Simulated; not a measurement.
# GaCu3Ge3: what a guessed cell relaxes into, part 3 of 3

Aim: relax a trial structure of GaCu3Ge3 and see where it ends.

DFT PBE, scalar-relativistic, plane waves, PAW.

### 4 Relaxation on the finer mesh

The end of the coarse run is made exact in the group found at a tolerance of 0.06 Å and reduced to its primitive cell.

Input file input.yaml:

```yaml
crystal:
  lattice:
    - [5.0056684651, 0.0, 0.0]
    - [0.0, 5.0056684651, 0.0]
    - [0.0, 0.0, 5.0056684651]
  atoms:
    - { symbol: Ga, position: [0.5, 0.5, 0.5] }
    - { symbol: Cu, position: [0.5, 0.0, 0.5] }
    - { symbol: Cu, position: [0.5, 0.5, 0.0] }
    - { symbol: Cu, position: [0.0, 0.5, 0.5] }
    - { symbol: Ge, position: [0.0, 0.5, 0.0] }
    - { symbol: Ge, position: [0.0, 0.0, 0.5] }
    - { symbol: Ge, position: [0.5, 0.0, 0.0] }
basis:
  ecutwfc: 420
kpoints:
  mp_grid: { grid: [8, 8, 8] }
hamiltonian:
  xc: pbe
scf:
  occupations: { method: gaussian, width: 0.1 }
output:
  forces: true
  stress: true
  eigenvalues: true
  write_density: true
  write_potential: true
  elf: true
  volumetric_format: npy
relax:
  adjacent_minimum: "off"
  f_tol: 0.01
  max_steps: 80
  cell: { stress_tol: 0.05 }
```

Started as:

```console
$ dft run input.yaml --threads 1 --pin off --max-ram 2048MiB --backend cpu --events-out ev --progress --plain --runs-dir out
```

Output (excerpt; [...] marks lines left out):

```text
Warning: RAYON_NUM_THREADS=1 ignored (pool sized by the plan → 1); use --threads N
[...]
Pseudopotentials: kind: paw
Pseudopotential: Ga, paw, valence charge 13, recommended cutoff 420 eV (normal), Ga.paw
Pseudopotential: Cu, paw, valence charge 19, recommended cutoff 420 eV (normal), Cu.paw
Pseudopotential: Ge, paw, valence charge 14, recommended cutoff 420 eV (normal), Ge.paw
Functional definition: PBE
[...]
Crystal: 7 atoms, lattice volume = 125.426 Å³
[...]
  cell:  # Å, volume = 125.4256 Å³
    - [5.0056684651, 0.0, 0.0]
    - [0.0, 5.0056684651, 0.0]
    - [0.0, 0.0, 5.0056684651]
  atoms:
    - { symbol: Ga, position: [0.5, 0.5, 0.5] }
    - { symbol: Cu, position: [0.5, 0.0, 0.5] }
    - { symbol: Cu, position: [0.5, 0.5, 0.0] }
    - { symbol: Cu, position: [0.0, 0.5, 0.5] }
    - { symbol: Ge, position: [0.0, 0.5, 0.0] }
    - { symbol: Ge, position: [0.0, 0.0, 0.5] }
    - { symbol: Ge, position: [0.5, 0.0, 0.0] }
```

It took 39 s on 1 thread of Arm Neoverse V2, shared host; peak memory 0.55 GiB.

Relaxation path:

```csv
step,E - E(step 1) (eV/cell),largest force component (eV/Å),pressure (GPa),volume (Å³)
1,0.0000,0.0000,-0.04,125.43
2,0.0000,0.0000,-0.04,125.43
```

Step 1 is the start. Step 2 repeats the geometry before it on a plane-wave basis chosen anew for that cell, so its energy need not be comparable with the rows above.

|  | before | after | change |
| --- | --- | --- | --- |
| a (Å) | 5.006 | 5.006 | 0.0 % |
| b (Å) | 5.006 | 5.006 | 0.0 % |
| c (Å) | 5.006 | 5.006 | 0.0 % |
| volume (Å³/atom) | 17.92 | 17.92 | 0.0 % |
| shortest distance (Å) | 2.503 | 2.503 | 0.0 % |
| space group (0.01 Å) | Pm-3m | Pm-3m | same |

The run keeps the 48 symmetry operations of the start, so it could not have lowered the symmetry.

Density in a lattice plane of the grid's cell (edges 5.01 and 5.01 Å, at 0.500 of the third edge), which holds Ga and Cu and Ge.

Ten even steps from '0' (0.13 e/Å³) to '9' (70.06 e/Å³):
```
420000000013531000000002
000000000001110000000000
000000000000000000000000
000000000000000000000000
000000000000000000000000
000000000000000000000000
000000000000000000000000
110000000000000000000001
531000000002320000000013
962000000014741000000026
531000000002320000000013
110000000000000000000001
000000000000000000000000
000000000000000000000000
000000000000000000000000
000000000000000000000000
000000000000000000000000
000000000001110000000000
420000000013531000000002
841000000026962000000014
```
Columns run along the first of these edges and rows up along the second, over one cell in 24 and 20 even steps from the bottom left corner. Atoms in the plane (fractional): Ga at (0.50, 0.50), Cu at (0.50, 0.00), Cu at (0.00, 0.50), Ge at (0.00, 0.00).

ELF in the same plane.

Ten even steps from ' ' (0.02) to '@' (0.93):
```
    ..--==++==::..::==**%%**==::..::==++==--..  
....--====++==::....::------::....::==++====--..
============--::......::::::......::--==========
++++++++==--::::::::::::::::::::::::::--==++++++
======----::::::::::----------::::::::::----====
::::::::::::::::------------------::::::::::::::
..........::::----::::::::::::::----::::........
----::....::------::::......::::------::....::--
%%**==::..::------::          ::------::..::==**
@@%%++::..::----::..    ++    ..::----::..::++%%
%%**==::..::------::          ::------::..::==**
----::....::------::::......::::------::....::--
..........::::----::::::::::::::----::::........
::::::::::::::::------------------::::::::::::::
======----::::::::::----------::::::::::----====
++++++++==--::::::::::::::::::::::::::--==++++++
============--::......::::::......::--==========
....--====++==::....::------::....::==++====--..
    ..--==++==::..::==**%%**==::..::==++==--..  
--    ::==++==::..::++%%@@%%++::..::==++==::    
```
Columns run along the first of these edges and rows up along the second, over one cell in 24 and 20 even steps from the bottom left corner. Atoms in the plane (fractional): Ga at (0.50, 0.50), Cu at (0.50, 0.00), Cu at (0.00, 0.50), Ge at (0.00, 0.00).

Both are smooth fields of the valence electrons: close to the nuclei they are not physical.

Maxima of ELF outside the ion cores: 0.50 on the Ge–Cu line, 1.2 Å from Ge.

### 5 Summary of results

This closing draws on all 3 parts. Changes of volume or cell count from the first structure of part 1.

| quantity | value |
| --- | --- |
| symmetry at the end (tolerance 0.05 Å) | space group Pm-3m (No. 221) |
| conventional cell | a = 5.006 Å, b = 5.006 Å, c = 5.006 Å, α = 90.00°, β = 90.00°, γ = 90.00° |
| volume | 17.92 Å³/atom |
| energy over the elements | +0.32 eV/atom |
| gap on the mesh | none (metal) |

In words: The space group Pm-3m (No. 221) is kept, and the volume per atom grows by 35.0 % from the first guess. With a positive formation energy it can't be a ground state. No finished test with a distortion of lower symmetry is shown, so the end may be a saddle point.
